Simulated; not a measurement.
# CuO: magnetic states

Aim, for CuO: find which magnetic order is lowest.

Computed with an electronic-structure code (DFT PBE, scalar-relativistic, plane waves, PAW for the base; runs at other levels say so in their headings and inputs, unless a step's input says otherwise).

2 further runs of the same task are left out: 1 for a known fault of the program, 1 set aside as unsound or not needed. Runs told in other sessions of the task aren't counted.

### 1 The starting structure

The structure is orthorhombic, space group Cccm (No. 66). The conventional cell has a = 3.982 Å, b = 4.307 Å, c = 5.156 Å, α = 90.00°, β = 90.00°, γ = 90.00°. Cu (site symmetry 2/m) is surrounded by 4 O at 1.95 Å. O (site symmetry 222) has 4 Cu at 1.95 Å in its first shell of neighbours.

Structure file:

```
Cu O
1.0
     1.99097   -2.15355    0.00000
     1.99097    2.15355    0.00000
     0.00000    0.00000    5.15593
Cu O
2 2
Cartesian
  0.9955 1.0768 0.0000
  0.9955 -1.0768 2.5780
  1.9910 0.0000 1.2890
  1.9910 0.0000 3.8669
```

The structure comes from the Materials Project (structure only); it is used as listed.

### 2 The base run, which the others are set against

Input file input.yaml:

```yaml
crystal:
  lattice:
    - [1.990968, -2.15355, 0.0]
    - [1.990968, 2.15355, 0.0]
    - [0.0, 0.0, 5.155928]
  atoms:
    - { symbol: Cu, position: [0.0, 0.5, 0.0] }
    - { symbol: Cu, position: [0.5, 0.0, 0.5] }
    - { symbol: O, position: [0.5, 0.5, 0.25] }
    - { symbol: O, position: [0.5, 0.5, 0.75] }
basis:
  ecutwfc: 420
kpoints:
  mp_grid: { grid: [14, 14, 8] }
hamiltonian:
  xc: pbe
scf:
  occupations: { method: gaussian, width: 0.1 }
output:
  forces: true
  stress: true
  eigenvalues: true
  populations: true
```

Its results, from an earlier run: -3595.6387 eV/atom at zero smearing, pressure 1.41 GPa, largest force 0.000 eV/Å, no gap on the mesh, in 7 SCF cycles and 17 s.

### 3 Magnetic start: large parallel starting moments

input.yaml, as its differences from that of step 2:

```diff
@@ -6,4 +6,4 @@
   atoms:
-    - { symbol: Cu, position: [0.0, 0.5, 0.0] }
-    - { symbol: Cu, position: [0.5, 0.0, 0.5] }
+    - { symbol: Cu, position: [0.0, 0.5, 0.0], spin: 2.5 }
+    - { symbol: Cu, position: [0.5, 0.0, 0.5], spin: 2.5 }
     - { symbol: O, position: [0.5, 0.5, 0.25] }
@@ -18,2 +18,3 @@
   occupations: { method: gaussian, width: 0.1 }
+  lower_state_search: "off"
 output:
@@ -23 +24,3 @@
   populations: true
+magnetization:
+  spin_polarized: true
```

Started as:

```console
$ dft run input.yaml --threads 1 --pin off --max-ram 2560MiB --backend cpu --events-out ev --progress --plain --runs-dir out
```

Log, shortened:

```text
Warning: RAYON_NUM_THREADS=1 ignored (pool sized by the plan → 1); use --threads N
[...]
Pseudopotentials: kind: paw
Pseudopotential: Cu, paw, valence charge 19, recommended cutoff 420 eV (normal), Cu.paw
Pseudopotential: O, paw, valence charge 6, recommended cutoff 420 eV (normal), O.paw
Functional definition: PBE
[...]
Crystal: 4 atoms, lattice volume = 44.214 Å³
Basis set: ecut = 420 eV, 841 PW (Γ), exchange–correlation on 40×40×72 points (8 copies of the dense FFT grid, shifted against one another)
Bands: 33, of which v1, the nominal top of the filled ones, is band 25 counted from 1 (24 counted from 0)
Symmetry: 8 space group operations
Space group: Cccm (ITA 66), of the structure as read, at distance tolerance 3.5e-5 Å
Magnetic group: BNS 66.491 (UNI 589), of the structure as read, at distance tolerance 3.5e-5 Å
k-points: 285 of 1568
[...]
Starting moments: Σ|m| = 5 μB on 2 of 4 sites
[...]
SCF iter   1: F=—  HF=-14380.169175 eV  |F-HF|=—  |Δ(HF+E_count)|=         —  Δρ=1.98e-1 (↑1.98e-1 ↓1.72e-1)  dr2=4.90e-1  dr2_m=1.35e1  M=1.691 μB ∫|m|=1.840 μB  β_m=0.30  ethr=9.86e-4  ⟨swp⟩=1.0  Hψ=89968  notcnv=0
[...]
spin=Collinear: Kerker preconditioning applied to the charge; magnetization (m = ρ↑ − ρ↓) channel mixes plain (no charge-response kernel on spin).
[...]
spin-set hold released at iteration 9 (site moments contracting): the magnetisation degrees of freedom join the quasi-Newton model from the next iteration; the mixer history was flushed
[...]
SCF iter  21: F=-14382.561224 eV  HF=-14382.561224 eV  |F-HF|=9.09e-11  |Δ(HF+E_count)|=   4.64e-9  Δρ=5.14e-7 (↑3.57e-7 ↓5.14e-7)  dr2=2.45e-10  dr2_m=2.41e-11  M=-0.000 μB ∫|m|=0.000 μB  ethr=6.53e-12  ⟨swp⟩=1.7  Hψ=49272  notcnv=0
WARN: the starting moments were not kept: the SCF closed with an absolute magnetisation of 2.9e-5 μB, where they sum to 5 μB in size (2 sites). That is at most 0.1 of that sum. Measured as dr2_m measures the in/out step, that magnetisation stands 7.0e-10 eV from none, at or under the [...]
SCF converged after 21 iterations
Magnetization: -0.0000 μB (25.0000 up, 25.0000 down)
Absolute magnetization: 0.0000 μB (∫|ρ↑−ρ↓|, with the PAW one-centre terms)
Spin contamination: 0.0000 ħ² per cell (⟨S²⟩ above its minimum at these occupations)
Per-site moments (μB) at R_I (Å): [(-9.389626831291674e-6, 0.8053693978757361), (-9.389626831988197e-6, 0.8053693978757362), (-4.657148837687326e-6, 0.8053693978757362), (-4.657148837631289e-6, 0.8053693978757361)]
Free energy (F): -14382.561224 eV
[...]
E sigma→0 (E₀):  -14382.554675 eV
Entropy (-TS):   -0.013097 eV (-3.274 meV/atom)
Fermi energy:    10.918715 eV
[...]
--- Forces (eV/Å), atoms counted from 1 ---
  atom   1  Cu     0.00000000     0.00000000    -0.00000000
  atom   2  Cu     0.00000000    -0.00000000     0.00000000
  atom   3  O      0.00000000     0.00000000     0.00000000
  atom   4  O      0.00000000     0.00000000    -0.00000000
[...]
--- Stress (GPa, compression-positive) ---
        2.053361      -0.000000       0.000000
       -0.000000       0.948552       0.000000
        0.000000       0.000000       1.226040
  P = ⅓ Tr σ = 1.4093 GPa (14.093 kbar)
--- Band table (eV; the first three rows and the last of 570) ---
[...]
--- Löwdin populations: 4 sites ---
  site symbol       q [e]    m [muB]
     0     Cu     18.0122    -0.0000
     1     Cu     18.0122    -0.0000
     2      O      6.8779    -0.0000
     3      O      6.8779    -0.0000
  spilling = 0.004396 (of n_electrons = 50.000000)
```

Run time: 75 s. Hardware: 1 thread of Arm Neoverse V2, shared host; peak memory 0.72 GiB.

Read-out: -3595.6387 eV/atom at zero smearing, pressure 1.41 GPa and no gap on the mesh. The moments have vanished. The log warns that the starting moments were lost.

### 4 Start: antiferromagnetic in the cell, signs +-

input.yaml, as its differences from that of step 3:

```diff
@@ -6,4 +6,4 @@
   atoms:
-    - { symbol: Cu, position: [0.0, 0.5, 0.0], spin: 2.5 }
-    - { symbol: Cu, position: [0.5, 0.0, 0.5], spin: 2.5 }
+    - { symbol: Cu, position: [0.0, 0.5, 0.0], spin: 1.0 }
+    - { symbol: Cu, position: [0.5, 0.0, 0.5], spin: -1.0 }
     - { symbol: O, position: [0.5, 0.5, 0.25] }
```

Started as:

```console
$ dft run input.yaml --threads 1 --pin off --max-ram 2560MiB --backend cpu --events-out ev --progress --plain --runs-dir out
```

Log, shortened:

```text
Warning: RAYON_NUM_THREADS=1 ignored (pool sized by the plan → 1); use --threads N
[...]
Pseudopotentials: kind: paw
Pseudopotential: Cu, paw, valence charge 19, recommended cutoff 420 eV (normal), Cu.paw
Pseudopotential: O, paw, valence charge 6, recommended cutoff 420 eV (normal), O.paw
Functional definition: PBE
[...]
Crystal: 4 atoms, lattice volume = 44.214 Å³
Basis set: ecut = 420 eV, 841 PW (Γ), exchange–correlation on 40×40×72 points (8 copies of the dense FFT grid, shifted against one another)
Bands: 32, of which v1, the nominal top of the filled ones, is band 25 counted from 1 (24 counted from 0)
Symmetry: 4 space group operations
Space group: P2/m (ITA 10), of the structure as read, at distance tolerance 3.5e-5 Å
Magnetic group: BNS 66.495 (UNI 593), of the structure as read, at distance tolerance 3.5e-5 Å
k-points: 500 of 1568
[...]
Starting moments: Σ|m| = 2 μB on 2 of 4 sites
[...]
WARN: the starting moments were not kept: the SCF closed with an absolute magnetisation of 3.7e-5 μB, where they sum to 2 μB in size (2 sites). That is at most 0.1 of that sum. Measured as dr2_m measures the in/out step, that magnetisation stands 1.0e-9 eV from none, at or under the [...]
Per-site moments (μB) at R_I (Å): [(-1.1622166713584435e-5, 0.8053693978757361), (-1.1222581640054398e-5, 0.8053693978757362), (-6.163559077875064e-6, 0.8053693978757362), (-6.1635590778777254e-6, 0.8053693978757361)]
Free energy (F): -14382.561224 eV
[...]
E sigma→0 (E₀):  -14382.554675 eV
Entropy (-TS):   -0.013097 eV (-3.274 meV/atom)
Fermi energy:    10.918717 eV
[...]
--- Forces (eV/Å), atoms counted from 1 ---
  atom   1  Cu     0.00000000    -0.00000000     0.00000000
  atom   2  Cu     0.00000000     0.00000000     0.00000000
  atom   3  O      0.00000000     0.00000000    -0.00001451
  atom   4  O      0.00000000    -0.00000000     0.00001451
[...]
--- Stress (GPa, compression-positive) ---
        2.053589       0.000079      -0.000000
        0.000079       0.948817       0.000000
       -0.000000       0.000000       1.226345
  P = ⅓ Tr σ = 1.4096 GPa (14.096 kbar)
--- Band table (eV; the first three rows and the last of 1000) ---
[...]
--- Löwdin populations: 4 sites ---
  site symbol       q [e]    m [muB]
     0     Cu     18.0122    -0.0000
     1     Cu     18.0122    -0.0000
     2      O      6.8779    -0.0000
     3      O      6.8779    -0.0000
  spilling = 0.004396 (of n_electrons = 50.000000)
```

Wall time 2.2 min (1 thread of Arm Neoverse V2, shared host); peak memory 1.1 GiB.

This run gives -3595.6387 eV/atom at zero smearing, pressure 1.41 GPa and no gap on the mesh. The moments have vanished. The log warns that the starting moments were lost.

### 5 Which state is lowest

All runs keep the base geometry. Signs run over the atoms with starting moments. Energies are extrapolated to zero smearing. Site moments are spin moments in atom-centred spheres that scale with the neighbour distance.

| start | ends | energy above the lowest (meV/atom) | site moments (μB) | gap on the mesh (eV) | pressure (GPa) | CPU time |
| --- | --- | --- | --- | --- | --- | --- |
| no spin | non-magnetic (imposed) | 0.00 | none | metal | 1.4 | 17 s |
| large parallel starting moments | non-magnetic | 0.00 | none over 0.05 | metal | 1.4 | 76 s |
| antiferromagnetic in the cell, signs +- | non-magnetic | 0.00 | none over 0.05 | metal | 1.4 | 2.2 min |

### 6 Start: large parallel starting moments, with U = 1 eV

Input file input.yaml:

```yaml
crystal:
  lattice:
    - [1.990968, -2.15355, 0.0]
    - [1.990968, 2.15355, 0.0]
    - [0.0, 0.0, 5.155928]
  atoms:
    - { symbol: Cu, position: [0.0, 0.5, 0.0], spin: 2.5 }
    - { symbol: Cu, position: [0.5, 0.0, 0.5], spin: 2.5 }
    - { symbol: O, position: [0.5, 0.5, 0.25] }
    - { symbol: O, position: [0.5, 0.5, 0.75] }
basis:
  ecutwfc: 420
kpoints:
  mp_grid: { grid: [14, 14, 8] }
hamiltonian:
  xc: pbe
  hubbard: { sites: [{ species: Cu, l: d, u_eff: 1.0 }] }
scf:
  occupations: { method: gaussian, width: 0.05 }
output:
  forces: true
  stress: true
  eigenvalues: true
  populations: true
magnetization:
  spin_polarized: true
```

Started as:

```console
$ dft run input.yaml --threads 1 --pin off --max-ram 2560MiB --backend cpu --events-out ev --progress --plain --runs-dir out
```

Log, shortened:

```text
Warning: RAYON_NUM_THREADS=1 ignored (pool sized by the plan → 1); use --threads N
Cu: projections on atomic orbitals take those of the free atom [Ne] 3s2 3p6 3d10 4s1, of charge +0.00 (hamiltonian.pseudopotentials.projection_atoms); the dataset's partial waves leave at most 2.0e-6 of an orbital's norm unspanned inside its sphere
O: projections on atomic orbitals take those of the free atom [He] 2s2 2p4, of charge +0.00 (hamiltonian.pseudopotentials.projection_atoms); the dataset's partial waves leave at most 1.9e-8 of an orbital's norm unspanned inside its sphere
[...]
Pseudopotentials: kind: paw
Pseudopotential: Cu, paw, valence charge 19, recommended cutoff 420 eV (normal), Cu.paw
Pseudopotential: O, paw, valence charge 6, recommended cutoff 420 eV (normal), O.paw
Functional definition: PBE
[...]
Crystal: 4 atoms, lattice volume = 44.214 Å³
[...]
Free energy (F): -14382.082312 eV
[...]
E sigma→0 (E₀):  -14382.081132 eV
Entropy (-TS):   -0.002361 eV (-0.590 meV/atom)
Fermi energy:    10.812980 eV
[...]
--- Forces (eV/Å), atoms counted from 1 ---
  atom   1  Cu     0.00000000     0.00000000    -0.00000000
  atom   2  Cu     0.00000000     0.00000000     0.00000000
  atom   3  O      0.00000000     0.00000000     0.00000000
  atom   4  O      0.00000000     0.00000000    -0.00000000
[...]
--- Stress (GPa, compression-positive) ---
        2.361827      -0.000000       0.000000
       -0.000000       1.427273       0.000000
        0.000000       0.000000       1.821056
  P = ⅓ Tr σ = 1.8701 GPa (18.701 kbar)
--- Band table (eV; the first three rows and the last of 570) ---
[...]
Occupation matrices written to <dir>
--- Löwdin populations: 4 sites ---
  site symbol       q [e]    m [muB]
     0     Cu     18.0248    -0.0640
     1     Cu     18.0248    -0.0640
     2      O      6.8687    -0.0495
     3      O      6.8687    -0.0495
  spilling = 0.004261 (of n_electrons = 50.000000)
```

It took 2.2 min on 1 thread of Arm Neoverse V2, shared host; peak memory 1.3 GiB.

This run gives -3595.5203 eV/atom at zero smearing, pressure 1.87 GPa and no gap on the mesh. Site moments in spheres: Cu -0.07 (×2) μB; cell moment -0.23 μB. The log warns that the count of filled bands differs between k-points; that the starting moments were lost.

### 7 Start: no spin polarisation, with U = 4 eV

Input file input.yaml:

```yaml
crystal:
  lattice:
    - [1.990968, -2.15355, 0.0]
    - [1.990968, 2.15355, 0.0]
    - [0.0, 0.0, 5.155928]
  atoms:
    - { symbol: Cu, position: [0.0, 0.5, 0.0] }
    - { symbol: Cu, position: [0.5, 0.0, 0.5] }
    - { symbol: O, position: [0.5, 0.5, 0.25] }
    - { symbol: O, position: [0.5, 0.5, 0.75] }
basis:
  ecutwfc: 420
kpoints:
  mp_grid: { grid: [14, 14, 8] }
hamiltonian:
  xc: pbe
  hubbard: { sites: [{ species: Cu, l: d, u_eff: 4.0 }] }
scf:
  occupations: { method: gaussian, width: 0.05 }
output:
  forces: true
  stress: true
  eigenvalues: true
```

Started as:

```console
$ dft run input.yaml --threads 1 --pin off --max-ram 2560MiB --backend cpu --events-out ev --progress --plain --runs-dir out
```

Log, shortened:

```text
Warning: RAYON_NUM_THREADS=1 ignored (pool sized by the plan → 1); use --threads N
Cu: projections on atomic orbitals take those of the free atom [Ne] 3s2 3p6 3d10 4s1, of charge +0.00 (hamiltonian.pseudopotentials.projection_atoms); the dataset's partial waves leave at most 2.0e-6 of an orbital's norm unspanned inside its sphere
O: projections on atomic orbitals take those of the free atom [He] 2s2 2p4, of charge +0.00 (hamiltonian.pseudopotentials.projection_atoms); the dataset's partial waves leave at most 1.9e-8 of an orbital's norm unspanned inside its sphere
[...]
Pseudopotentials: kind: paw
Pseudopotential: Cu, paw, valence charge 19, recommended cutoff 420 eV (normal), Cu.paw
Pseudopotential: O, paw, valence charge 6, recommended cutoff 420 eV (normal), O.paw
Functional definition: PBE
[...]
Crystal: 4 atoms, lattice volume = 44.214 Å³
[...]
SCF iter   1: F=—  HF=-14380.477636 eV  |F-HF|=—  |Δ(HF+E_count)|=         —  Δρ=7.10e-2  dr2=1.46e0  ethr=2.88e-3  ⟨swp⟩=1.0  Hψ=40757  notcnv=0
[...]
SCF iter  10: F=-14380.754145 eV  HF=-14380.754145 eV  |F-HF|=6.77e-9  |Δ(HF+E_count)|=   1.01e-7  Δρ=5.12e-6  dr2=1.01e-8  ethr=2.00e-10  ⟨swp⟩=7.0  Hψ=34300  notcnv=0
[...]
SCF converged after 10 iterations
Free energy (F): -14380.754145 eV
[...]
E sigma→0 (E₀):  -14380.752461 eV
Entropy (-TS):   -0.003367 eV (-0.842 meV/atom)
Fermi energy:    10.483881 eV
[...]
--- Forces (eV/Å), atoms counted from 1 ---
  atom   1  Cu     0.00000000    -0.00000000    -0.00000000
  atom   2  Cu    -0.00000000    -0.00000000     0.00000000
  atom   3  O      0.00000000     0.00000000     0.00000000
  atom   4  O      0.00000000    -0.00000000    -0.00000000
[...]
--- Stress (GPa, compression-positive) ---
        3.537411      -0.000000       0.000000
       -0.000000       3.012632       0.000000
        0.000000       0.000000       3.825999
  P = ⅓ Tr σ = 3.4587 GPa (34.587 kbar)
--- Band table (eV; the first three rows and the last of 285) ---
[...]
Occupation matrices written to <dir>
```

It took 25 s on 1 thread of Arm Neoverse V2, shared host; peak memory 0.73 GiB.

Read-out: -3595.1881 eV/atom at zero smearing, pressure 3.46 GPa and no gap on the mesh. The log warns that the count of filled bands differs between k-points.

[end of part 1 of 2]
